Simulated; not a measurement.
**RbFe2As2 (I4/mmm): from the first guess to the electronic structure**

Task: find the zero-pressure cell of RbFe2As2 (I4/mmm) and describe its electrons.

Program: an electronic-structure code. Level of theory: DFT PBE, scalar-relativistic, plane waves, PAW. These are calculated values, not measurements.

Spin polarisation is switched off on purpose; where the compound carries moments, volume, stiffness and gap are then not the real material's.

**Measured values to compare with.**

RbFe₂As₂ is a metallic superconductor with the tetragonal ThCr₂Si₂-type structure, space group I4/mmm. Four-circle X-ray diffraction at room temperature on a single crystal from arsenic-rich flux gave a = 3.872 ± 0.004 Å and c = 14.46 ± 0.05 Å for the conventional cell, with a composition stoichiometric to within 1–2% [1]. Powder diffraction on a polycrystalline sample gave a = 3.871 Å and c = 14.464 Å [2]. The two cells agree within the single-crystal uncertainties.

At ambient pressure, AC susceptibility of a polycrystalline sample places the superconducting transition at 2.55 ± 0.02 K [3]. Flux-grown single crystals have a transition temperature of 2.5 K [1], and zero resistance was seen below about 2.5 K in self-flux crystals [4]. Pressure lowers the transition: the temperature dependence of the penetration depth, measured by muon-spin rotation on polycrystalline material, gave 2.28 ± 0.01 K at 0.20 GPa, 1.73 ± 0.01 K at 0.60 GPa and 1.21 ± 0.01 K at 1.00 GPa [3]. Earlier muon work at ambient pressure, cited in [3], showed no magnetic order.

Above 140 K, the nuclear quadrupole resonance spectra of a polycrystalline sample are centred near 14.6 MHz for ⁷⁵As and 6.2 MHz for ⁸⁷Rb [2]. Both nuclei have spin 3/2 and occupy sites of fourfold symmetry in I4/mmm, so the asymmetry parameter vanishes and each frequency equals |eQV_zz|/2h. A comparison with a calculated field gradient therefore also depends on the nuclear quadrupole moment Q.

The Sommerfeld coefficient, quoted from earlier work, is about 127 mJ/mol K² [4]. It includes the mass enhancement from electronic correlations, and so lies well above the value implied by a bare band-structure density of states.

Scanning tunnelling microscopy on single crystals at millikelvin temperatures revealed twofold symmetry in the quasiparticle scattering patterns and vortex cores [4], lower than the fourfold symmetry of the tetragonal cell.

Sources

[1] "Quantum criticality in AFe2As2 with A = K, Rb, and Cs suppresses superconductivity" (2015, arXiv:1510.01857)
[2] "Superconductivity emerging from an electronic phase separation in the charge ordered phase of RbFe$_2$As$_2$" (2016, arXiv:1608.04532)
[3] "Superfluid density and superconducting gaps of RbFe_{2}As_{2} as a function of hydrostatic pressure" (2012, arXiv:1209.4753)
[4] "Evidence of nematic order and nodal superconducting gap along [110] direction in RbFe2As2" (2018, arXiv:1803.07304)

Compared below:

“Quantum criticality in AFe2As2 with A = K, Rb, and Cs suppresses superconductivity”, 2015, arxiv:1510.01857 reports, for a bulk crystal of RbFe2As2 at 300 K: lattice constant a 3.872 ± 0.004 Å; lattice constant c 14.46 ± 0.05 Å.

The results are compared with them further down.

## (1) The structure to begin with

The structure is tetragonal, space group I4/mmm (No. 139). The conventional cell has a = 3.872 Å, b = 3.872 Å, c = 14.460 Å, α = 90.00°, β = 90.00°, γ = 90.00°. Rb (site symmetry 4/mmm) has 8 As at 3.52 Å and 4 Rb at 3.87 Å as nearest neighbours. Around Fe (site symmetry -4m2) lie 4 As at 2.39 Å and 4 Fe at 2.74 Å. As (site symmetry 4mm) is surrounded by 4 Fe at 2.39 Å.

Coordinates:

```cif
data_structure
_symmetry_space_group_name_H-M 'I4/mmm'
_symmetry_Int_Tables_number 139
_cell_length_a 3.8720
_cell_length_b 3.8720
_cell_length_c 14.4600
_cell_angle_alpha 90.000
_cell_angle_beta 90.000
_cell_angle_gamma 90.000
_cell_volume 216.79
loop_
_atom_site_label
_atom_site_type_symbol
_atom_site_symmetry_multiplicity
_atom_site_Wyckoff_symbol
_atom_site_fract_x
_atom_site_fract_y
_atom_site_fract_z
_atom_site_occupancy
Rb1 Rb 2 a 0.00000 0.00000 0.00000 1
Fe1 Fe 4 d 0.00000 0.50000 0.25000 1
As1 As 4 e 0.00000 0.00000 0.34750 1
```

## (2) Full relaxation

input.yaml reads:

```yaml
crystal:
  lattice:
    - [-1.936, 1.936, 7.23]
    - [1.936, -1.936, 7.23]
    - [1.936, 1.936, -7.23]
  atoms:
    - { symbol: Rb, position: [0.0, 0.0, 0.0] }
    - { symbol: Fe, position: [0.75, 0.25, 0.5] }
    - { symbol: Fe, position: [0.25, 0.75, 0.5] }
    - { symbol: As, position: [0.3475, 0.3475, 0.0] }
    - { symbol: As, position: [0.6525, 0.6525, 0.0] }
basis:
  ecutwfc: 420
  ecutrho_ratio: 4
kpoints:
  mp_grid: { grid: [14, 14, 14] }
hamiltonian:
  xc: pbe
scf:
  occupations: { method: gaussian, width: 0.05 }
output:
  forces: true
  stress: true
  eigenvalues: true
relax:
  f_tol: 0.01
  max_steps: 60
  cell: { stress_tol: 0.04 }
```

On the command line:

```
$ dft run input.yaml --threads 1 --pin off --max-ram 2560MiB --backend cpu --events-out ev --progress --plain --runs-dir out
```

The program printed:

```text
Warning: RAYON_NUM_THREADS=1 ignored (pool sized by the plan → 1); use --threads N
basis.fft_grid_basis auto: the FFT boxes are laid along the combinations [[1, 0, 1], [0, 1, 1], [0, 0, 1]] of the cell's own vectors, 3.872, 3.872 and 7.731 Å long. The dense box has 27×27×54 points. Along the cell's own vectors, as sized, it would have 54×54×54, 4.00 times as many. Of the 16 symmetry operations that the crystal satisfies within crystal.symmetry.tolerance (time reversal apart; of a slab, those that keep its plane) the dense box along the cell's own vectors carries 16, and the one as laid loses 12 of those. basis.fft_grid_basis: typed keeps the cell's own vectors: state it where this run's energies or levels are differenced outside the engine with another run's, or held beside a run that keeps those vectors.
Engine: dft, aarch64-unknown-linux-gnu
Pseudopotentials: kind: paw
Pseudopotential: Rb, paw, valence charge 9, recommended cutoff 420 eV (normal), Rb.paw
Pseudopotential: Fe, paw, valence charge 16, recommended cutoff 420 eV (normal), Fe.paw
Pseudopotential: As, paw, valence charge 15, recommended cutoff 420 eV (normal), As.paw
Functional definition: PBE
  parameter kappa = 0.804
  parameter beta = 0.06672455060314922
  exchange = pbe_x(kappa = kappa, mu = beta*pi^2/3)
  correlation = pbe_c(beta = beta)
Crystal: 5 atoms, lattice volume = 108.395 Å³
Basis set: ecut = 420 eV, 2141 PW (Γ), FFT grids on a1+a3, a2+a3, a3, exchange–correlation on 54×54×108 points (8 copies of the dense FFT grid, shifted against one another)
Bands: 43, of which v1, the nominal top of the filled ones, is band 36 counted from 1 (35 counted from 0)
Symmetry: 16 space group operations
Space group: I4/mmm (ITA 139), of the structure as read, at distance tolerance 4.8e-5 Å
k-points: 244 of 2744
Non-local potential: Rb, projectors of the file, l = 0: 3, l = 1: 2, l = 2: 2
Non-local potential: Fe, projectors of the file, l = 0: 3, l = 1: 2, l = 2: 3, l = 3: 1
Non-local potential: As, projectors of the file, l = 0: 2, l = 1: 2, l = 2: 3, l = 3: 1
PAW form: soft (Blöchl's): semilocal exchange-correlation on the pseudo side does not see the compensation charge
PAW one-centre angular grid: Rb, 110 points (default); XC on 64 Gauss nodes
PAW one-centre angular grid: Fe, 590 points (default); XC on 64 Gauss nodes
PAW one-centre angular grid: As, 590 points (default); XC on 64 Gauss nodes
Initial density: superposition of atomic densities (neutral atoms: chi_scale 0, normalization atom), corrected by the library's trained network
Initial wavefunctions: pseudopotential atomic-orbital guess
Functional: x = pbe(κ = 0.804, μ = 0.2195149727645171), c = pbe(β = 0.06672455060314922)
SCF iter   1: F=—  HF=-21941.726887 eV  |F-HF|=—  |Δ(HF+E_count)|=         —  Δρ=9.08e-3  dr2=1.01e-1  ethr=1.77e-3  ⟨swp⟩=6.6  Hψ=39792  notcnv=0  defer=3
preconditioner: auto → LDOS  [metal: Δε(μ)=0.002 eV  Ē_g=7.426 eV  σ=0.050 eV  W_gap=0.03  n_scr=32 (ndim 8)  ℏωp=20.5 eV  f_vac=0.050  D(μ)=6.23/eV (n_scr^D=50)  β→1.0]
SCF iter   2: F=—  HF=-21941.741379 eV  |F-HF|=—  |Δ(HF+E_count)|=   1.45e-2  Δρ=1.47e-2  dr2=2.65e-1  ethr=1.43e-4  ⟨swp⟩=2.8  Hψ=16213  notcnv=0  defer=677
SCF iter   3: F=—  HF=-21941.719718 eV  |F-HF|=—  |Δ(HF+E_count)|=   2.17e-2  Δρ=1.97e-3  dr2=4.67e-3  ethr=1.43e-4  ⟨swp⟩=2.1  Hψ=13253  notcnv=0  defer=677
SCF iter   4: F=—  HF=-21941.719464 eV  |F-HF|=—  |Δ(HF+E_count)|=   2.54e-4  Δρ=1.14e-3  dr2=4.04e-4  ethr=6.57e-6  ⟨swp⟩=2.0  Hψ=11313  notcnv=0  defer=677
SCF iter   5: F=—  HF=-21941.719330 eV  |F-HF|=—  |Δ(HF+E_count)|=   1.35e-4  Δρ=7.25e-5  dr2=3.35e-6  ethr=5.70e-7  ⟨swp⟩=2.0  Hψ=11476  notcnv=0  defer=677
SCF iter   6: F=—  HF=-21941.719329 eV  |F-HF|=—  |Δ(HF+E_count)|=   1.51e-7  Δρ=2.34e-5  dr2=7.58e-7  ethr=4.72e-9  ⟨swp⟩=2.0  Hψ=14168  notcnv=0  defer=677
SCF iter   7: F=-21941.719329 eV  HF=-21941.719330 eV  |F-HF|=3.20e-8  |Δ(HF+E_count)|=   9.16e-8  Δρ=7.18e-6  dr2=3.73e-8  ethr=1.41e-10  ⟨swp⟩=8.5  Hψ=48727  notcnv=0
SCF 1 converged in 7 iterations: F = -21941.719329 eV  dr2 = 3.73e-8
relax step   1: F+E_penalty+E_count = -21941.71932948 eV  Δ(F+E_penalty+E_count) = +0.000e0 eV  max|allowed force component| = 1.228e0 eV/Å  Δτ_max = 0.0000 Å  P = -5.136 GPa  Ω = 108.395 Å³  (7 SCF iters, dr2 threshold 1.00e-7 eV, accepted)
Crystal: 5 atoms, lattice volume = 105.903 Å³
Basis set: ecut = 420 eV, 2077 PW (Γ), FFT grids on a1+a3, a2+a3, a3, exchange–correlation on 54×54×108 points (8 copies of the dense FFT grid, shifted against one another)
Initial density: handed on by an earlier stage of this run
Initial wavefunctions: those handed on with the density
iter 1 solved again at ethr=1.26e-5 eV; its pass at ethr=3.10e-3 eV (dr2=8.91e-3 eV) is discarded
SCF iter   1: F=—  HF=-21941.878141 eV  |F-HF|=—  |Δ(HF+E_count)|=         —  Δρ=3.96e-3  dr2=8.95e-3  ethr=1.26e-5  ⟨swp⟩=2.1  Hψ=54140  notcnv=0
preconditioner: auto → LDOS  [metal: Δε(μ)=0.004 eV  Ē_g=7.618 eV  σ=0.050 eV  W_gap=0.04  n_scr=32 (ndim 8)  ℏωp=20.7 eV  f_vac=0.048  D(μ)=6.06/eV (n_scr^D=50)  β→1.0]
SCF iter   2: F=—  HF=-21941.876427 eV  |F-HF|=—  |Δ(HF+E_count)|=   1.71e-3  Δρ=1.36e-3  dr2=1.41e-3  ethr=1.26e-5  ⟨swp⟩=2.1  Hψ=18996  notcnv=0
SCF iter   3: F=—  HF=-21941.876059 eV  |F-HF|=—  |Δ(HF+E_count)|=   3.67e-4  Δρ=9.46e-4  dr2=4.89e-4  ethr=1.99e-6  ⟨swp⟩=2.0  Hψ=16195  notcnv=0
SCF iter   4: F=—  HF=-21941.875914 eV  |F-HF|=—  |Δ(HF+E_count)|=   1.46e-4  Δρ=1.75e-4  dr2=2.06e-5  ethr=6.89e-7  ⟨swp⟩=2.0  Hψ=13278  notcnv=0
SCF iter   5: F=—  HF=-21941.875913 eV  |F-HF|=—  |Δ(HF+E_count)|=   5.69e-7  Δρ=8.11e-5  dr2=1.12e-5  ethr=2.90e-8  ⟨swp⟩=2.2  Hψ=14437  notcnv=0
SCF iter   6: F=—  HF=-21941.875913 eV  |F-HF|=—  |Δ(HF+E_count)|=   1.25e-7  Δρ=6.30e-5  dr2=5.64e-6  ethr=1.58e-8  ⟨swp⟩=1.0  Hψ=10492  notcnv=0
SCF iter   7: F=—  HF=-21941.875913 eV  |F-HF|=—  |Δ(HF+E_count)|=   3.70e-7  Δρ=2.11e-5  dr2=5.29e-7  ethr=7.94e-9  ⟨swp⟩=1.0  Hψ=10494  notcnv=0
SCF iter   8: F=-21941.875913 eV  HF=-21941.875913 eV  |F-HF|=3.29e-9  |Δ(HF+E_count)|=   2.98e-8  Δρ=2.13e-6  dr2=2.21e-9  ethr=7.04e-10  ⟨swp⟩=4.1  Hψ=31814  notcnv=0
SCF 2 converged in 8 iterations: F = -21941.875913 eV  dr2 = 2.21e-9
relax step   2: F+E_penalty+E_count = -21941.87591260 eV  Δ(F+E_penalty+E_count) = -1.566e-1 eV  max|allowed force component| = 3.618e-1 eV/Å  Δτ_max = 0.0580 Å  P = -1.578 GPa  Ω = 105.903 Å³  energy of the carried Pulay correction = +3.775e-4 eV  (8 SCF iters, dr2 threshold 5.00e-7 eV, accepted)
Crystal: 5 atoms, lattice volume = 104.787 Å³
Basis set: ecut = 420 eV, 1989 PW (Γ), FFT grids on a1+a3, a2+a3, a3, exchange–correlation on 54×54×108 points (8 copies of the dense FFT grid, shifted against one another)
iter 1 solved again at ethr=2.46e-6 eV; its pass at ethr=3.10e-3 eV (dr2=1.74e-3 eV) is discarded
SCF iter   1: F=—  HF=-21941.889303 eV  |F-HF|=—  |Δ(HF+E_count)|=         —  Δρ=1.70e-3  dr2=1.81e-3  ethr=2.46e-6  ⟨swp⟩=2.2  Hψ=55905  notcnv=0
preconditioner: auto → LDOS  [metal: Δε(μ)=0.006 eV  Ē_g=7.701 eV  σ=0.050 eV  W_gap=0.07  n_scr=32 (ndim 8)  ℏωp=20.8 eV  f_vac=0.052  D(μ)=5.89/eV (n_scr^D=50)  β→1.0]
SCF iter   2: F=—  HF=-21941.888956 eV  |F-HF|=—  |Δ(HF+E_count)|=   3.47e-4  Δρ=5.33e-4  dr2=2.94e-4  ethr=2.46e-6  ⟨swp⟩=2.0  Hψ=17561  notcnv=0
SCF iter   3: F=—  HF=-21941.888889 eV  |F-HF|=—  |Δ(HF+E_count)|=   6.68e-5  Δρ=5.01e-4  dr2=2.01e-4  ethr=4.14e-7  ⟨swp⟩=2.0  Hψ=16287  notcnv=0
SCF iter   4: F=—  HF=-21941.888861 eV  |F-HF|=—  |Δ(HF+E_count)|=   2.77e-5  Δρ=7.20e-5  dr2=5.46e-6  ethr=2.83e-7  ⟨swp⟩=2.0  Hψ=12694  notcnv=0
SCF iter   5: F=—  HF=-21941.888861 eV  |F-HF|=—  |Δ(HF+E_count)|=   6.17e-7  Δρ=5.86e-5  dr2=3.92e-6  ethr=7.69e-9  ⟨swp⟩=2.1  Hψ=13053  notcnv=0
SCF iter   6: F=—  HF=-21941.888861 eV  |F-HF|=—  |Δ(HF+E_count)|=   2.09e-7  Δρ=2.92e-5  dr2=7.68e-7  ethr=5.52e-9  ⟨swp⟩=1.0  Hψ=10492  notcnv=0
SCF iter   7: F=-21941.888860 eV  HF=-21941.888860 eV  |F-HF|=1.56e-9  |Δ(HF+E_count)|=   7.09e-8  Δρ=1.84e-6  dr2=1.76e-9  ethr=7.04e-10  ⟨swp⟩=4.8  Hψ=41563  notcnv=0
SCF 3 converged in 7 iterations: F = -21941.888860 eV  dr2 = 1.76e-9
relax step   3: F+E_penalty+E_count = -21941.88886043 eV  Δ(F+E_penalty+E_count) = -1.295e-2 eV  max|allowed force component| = 6.748e-2 eV/Å  Δτ_max = 0.0245 Å  P = +0.273 GPa  Ω = 104.787 Å³  energy of the carried Pulay correction = +5.494e-4 eV  (7 SCF iters, dr2 threshold 5.00e-7 eV, accepted)
[... 9 lines left out ...]
relax step   4: F+E_penalty+E_count = -21941.88931863 eV  Δ(F+E_penalty+E_count) = -4.582e-4 eV  max|allowed force component| = 5.641e-3 eV/Å  Δτ_max = 0.0045 Å  P = -0.023 GPa  Ω = 104.911 Å³  energy of the carried Pulay correction = +5.300e-4 eV  (4 SCF iters, dr2 threshold 2.85e-7 eV, accepted)
[... 9 lines left out ...]
relax step   5: F+E_penalty+E_count = -21941.88932883 eV  Δ(F+E_penalty+E_count) = -1.020e-5 eV  max|allowed force component| = 2.846e-3 eV/Å  Δτ_max = 0.0001 Å  P = -0.006 GPa  Ω = 104.891 Å³  energy of the carried Pulay correction = +5.332e-4 eV  (5 SCF iters, dr2 threshold 5.07e-9 eV, accepted)
Initial wavefunctions: pseudopotential atomic-orbital guess (no wavefunctions were taken with the density)
iter 1 solved again at ethr=3.60e-7 eV; its pass at ethr=3.10e-3 eV (dr2=2.55e-4 eV) is discarded
SCF iter   1: F=—  HF=-21941.888103 eV  |F-HF|=—  |Δ(HF+E_count)|=         —  Δρ=2.02e-4  dr2=1.07e-6  ethr=3.60e-7  ⟨swp⟩=3.0  Hψ=65238  notcnv=0
SCF iter   2: F=—  HF=-21941.888825 eV  |F-HF|=—  |Δ(HF+E_count)|=   7.22e-4  Δρ=8.36e-5  dr2=8.40e-6  ethr=1.51e-9  ⟨swp⟩=2.6  Hψ=19589  notcnv=0
SCF iter   3: F=—  HF=-21941.888825 eV  |F-HF|=—  |Δ(HF+E_count)|=   7.32e-7  Δρ=2.72e-5  dr2=5.51e-7  ethr=1.51e-9  ⟨swp⟩=2.0  Hψ=19198  notcnv=0
SCF iter   4: F=—  HF=-21941.888825 eV  |F-HF|=—  |Δ(HF+E_count)|=   4.85e-8  Δρ=6.97e-6  dr2=4.25e-8  ethr=7.76e-10  ⟨swp⟩=2.0  Hψ=13253  notcnv=0
SCF iter   5: F=—  HF=-21941.888825 eV  |F-HF|=—  |Δ(HF+E_count)|=   8.30e-9  Δρ=9.84e-7  dr2=9.55e-10  ethr=5.99e-11  ⟨swp⟩=2.2  Hψ=14722  notcnv=0
SCF iter   6: F=—  HF=-21941.888825 eV  |F-HF|=—  |Δ(HF+E_count)|=  1.53e-10  Δρ=3.99e-7  dr2=5.96e-11  ethr=1.35e-12  ⟨swp⟩=2.2  Hψ=18209  notcnv=0
SCF iter   7: F=-21941.888825 eV  HF=-21941.888825 eV  |F-HF|=7.28e-12  |Δ(HF+E_count)|=  1.09e-11  Δρ=1.43e-7  dr2=1.15e-11  ethr=1.00e-12  ⟨swp⟩=4.0  Hψ=37457  notcnv=0
SCF 6 converged in 7 iterations: F = -21941.888825 eV  dr2 = 1.15e-11
relax step   6: F+E_penalty+E_count = -21941.88882460 eV  Δ(F+E_penalty+E_count) = +5.042e-4 eV  max|allowed force component| = 2.745e-3 eV/Å  Δτ_max = 0.0000 Å  P = -0.003 GPa  Ω = 104.891 Å³  stress off target by 1.81e-2 GPa  SCF on the basis re-selected at this cell (its energy is not comparable with the rows above)  (7 SCF iters)
basis re-selected at this cell: Δ(F+E_penalty+E_count) = +5.042e-4 eV, ΔP = +0.003 GPa vs the last step (what re-selecting the basis moved, of the pressure what is left beyond the Pulay correction that the steps carried, after the strain that the cell walked since its last selection, with what the two solves' SCF thresholds leave and, on support functions, any second-order correction that the steps lacked; it is no measure of the basis error at this ecutwfc). This SCF's stress stands 1.81e-2 GPa from its target on what of the cell is left free (relax.cell.stress_tol is 4.00e-2 GPa) and its largest allowed force component is 2.75e-3 eV/Å (relax.f_tol is 1.00e-2 eV/Å): within both
SCF converged after 7 iterations
Free energy (F): -21941.888825 eV
Harris-Foulkes:  -21941.888825 eV  (|F-HF|=7.28e-12)
Internal energy: -21941.881426 eV  (E = F + TS)
E sigma→0 (E₀):  -21941.885125 eV
Entropy (-TS):   -0.007398 eV (-1.480 meV/atom)
Fermi energy:    10.133891 eV
--- Per-component energies (eV) ---
  E_band       = -1168.916888
  E_kinetic    = 1110.745349
  E_local      = -13815.270566  (includes V_loc(G=0)·N_el)
  E_nonlocal   = -732.841338
  E_hartree    = 6521.397215
  E_xc         = -527.259208
  E_vxc        = -602.437583  (∫ρ·V_xc dr)
  E_paw        = -9021.220018  (= ΣΔE_a)
  E_vpaw       = -171.908627  (= ΣTr[D̂ρ^β])
  E_aug_tail   = 0.001772  (compensation charges beyond the density's cutoff)
  E_ewald      = -5477.434633
  E_smearing   = -0.007398  (= −TS)
  E_closure    = 0.000000  (closes the sum)
  Σ components = -21941.888825   (vs F -21941.888825, Δ=0.00e0)
--- Forces (eV/Å), atoms counted from 1 ---
  atom   1  Rb    -0.00000000    -0.00000000     0.00000000
  atom   2  Fe    -0.00000000     0.00000000     0.00000000
  atom   3  Fe     0.00000000     0.00000000    -0.00000000
  atom   4  As     0.00000000    -0.00000000    -0.00274537
  atom   5  As    -0.00000000    -0.00000000     0.00274537
  max |Σ_I F_I| component: 8.67e-19 eV/Å
--- Stress (GPa, compression-positive) ---
        0.004014       0.000000       0.000000
        0.000000       0.004014      -0.000000
        0.000000      -0.000000      -0.018101
  P = ⅓ Tr σ = -0.0034 GPa (-0.034 kbar)
--- Band table (eV; the first three rows and the last of 244) ---
  k-point 0: bands = ["-76.2691", "-76.2446", "-42.4949", "-42.4949", "-42.3801", "-42.3801", "-42.2097", "-42.1829", "-24.8820", "-24.8788", "-24.8660", "-24.8648", "-24.8631", "-24.8631", "-24.8631", "-24.8631", "-24.8440", "-24.8440", "-17.2952", "-1.8636", "-1.7672", "-1.1650", "-1.1650", "-0.0620", "5.6161", "6.4728", "7.1911", "7.1911", "7.8841", "8.3246", "8.3246", "9.6813", "9.7898", "10.3912", "10.7352", "10.7352", "11.1260", "12.2120", "13.3647", "13.5848", "13.5848", "13.6304", "14.7289"]
  k-point 1: bands = ["-76.2685", "-76.2452", "-42.4957", "-42.4887", "-42.3866", "-42.3795", "-42.2090", "-42.1835", "-24.8817", "-24.8787", "-24.8660", "-24.8649", "-24.8633", "-24.8632", "-24.8631", "-24.8631", "-24.8439", "-24.8439", "-17.2901", "-1.8259", "-1.7324", "-1.1952", "-1.1670", "-0.0773", "5.7175", "6.5146", "7.0605", "7.2194", "7.9467", "8.1046", "8.2936", "9.7154", "9.7877", "10.3320", "10.5182", "10.5270", "11.2714", "12.2745", "12.8269", "12.9553", "14.1181", "14.2681", "15.0005"]
  k-point 2: bands = ["-76.2667", "-76.2469", "-42.4978", "-42.4713", "-42.4047", "-42.3780", "-42.2070", "-42.1853", "-24.8811", "-24.8785", "-24.8661", "-24.8651", "-24.8638", "-24.8637", "-24.8631", "-24.8631", "-24.8437", "-24.8437", "-17.2756", "-1.7489", "-1.6362", "-1.2785", "-1.1310", "-0.1163", "5.9716", "6.6385", "6.7728", "7.2987", "7.5569", "8.0946", "8.2108", "9.7555", "9.7690", "10.0767", "10.1775", "10.2253", "11.4150", "12.2901", "12.3296", "12.3754", "14.5759", "14.9305", "15.6131"]
  k-point 243: bands = ["-76.2691", "-76.2446", "-42.4949", "-42.4949", "-42.3801", "-42.3801", "-42.2097", "-42.1829", "-24.8820", "-24.8788", "-24.8660", "-24.8648", "-24.8631", "-24.8631", "-24.8631", "-24.8631", "-24.8441", "-24.8439", "-17.2952", "-2.2682", "-1.1649", "-1.1649", "-0.9128", "-0.5654", "6.0402", "6.1754", "7.1627", "7.1627", "7.8842", "8.3635", "8.3635", "9.7646", "10.2830", "10.3459", "10.3915", "10.7830", "10.7830", "11.1260", "13.3931", "13.3931", "13.8459", "14.6854", "15.4662"]
--- Relaxed structure (5 steps of the walk, 5 accepted, 1 SCFs on fresh bases) ---
  F+E_penalty+E_count = -21941.88882460 eV   max|allowed force component| = 2.745e-3 eV/Å   (the final SCF, on the basis selected at the relaxed cell)
  cell:  # Å, volume = 104.8911 Å³
    - [-1.894607250930898, 1.894607250930898, 7.305339244120317]
    - [1.894607250930898, -1.894607250930898, 7.305339244120317]
    - [1.894607250930898, 1.894607250930898, -7.305339244120317]
  atoms:
    - { symbol: Rb, position: [9.59736362919394e-20, 9.59736362919392e-20, -4.702074551582606e-34] }
    - { symbol: Fe, position: [0.75, 0.25000000000000006, 0.5] }
    - { symbol: Fe, position: [0.25000000000000006, 0.75, 0.5] }
    - { symbol: As, position: [0.34210123402385445, 0.34210123402385445, -1.081574269380935e-33] }
    - { symbol: As, position: [0.6578987659761457, 0.6578987659761457, -1.693651983172895e-33] }
```

It took 7.3 min on 1 thread of Arm Neoverse V1, shared host; peak memory 0.96 GiB.

Relaxation path:

```
step  energy from step 1 (meV/atom)  largest force component (eV/Å)  pressure (GPa)  volume (Å³/atom)
   1                            0.0                           1.228           -5.14            21.679
   2                          -31.3                           0.362           -1.58            21.181
   3                          -33.9                           0.067            0.27            20.957
   4                          -34.0                           0.006           -0.02            20.982
   5                          -34.0                           0.003           -0.01            20.978
   6                          -33.9                           0.003            0.00            20.978
```

Step 1 is the start. Step 6 repeats the geometry before it on a plane-wave basis chosen anew for the final cell, which shifts the energy by +0.1 meV/atom.

Result: volume 20.978 Å³/atom, pressure 0.00 GPa, a metal on this mesh.

## (3) The cell, before and after

How the cell compares, before and after:

| cell as typed | before | after | change |
| --- | --- | --- | --- |
| a (Å) | 7.731 | 7.781 | +0.6 % |
| b (Å) | 7.731 | 7.781 | +0.6 % |
| c (Å) | 7.731 | 7.781 | +0.6 % |
| α (°) | 151.00 | 151.82 | +0.82° |
| β (°) | 151.00 | 151.82 | +0.82° |
| γ (°) | 41.48 | 40.28 | -1.20° |
| volume (Å³/atom) | 21.679 | 20.978 | -3.2 % |
| shortest distance (Å) | 2.395 | 2.324 | -3.0 % |
| space group | I4/mmm | I4/mmm | same |

[end of part 1 of 2]
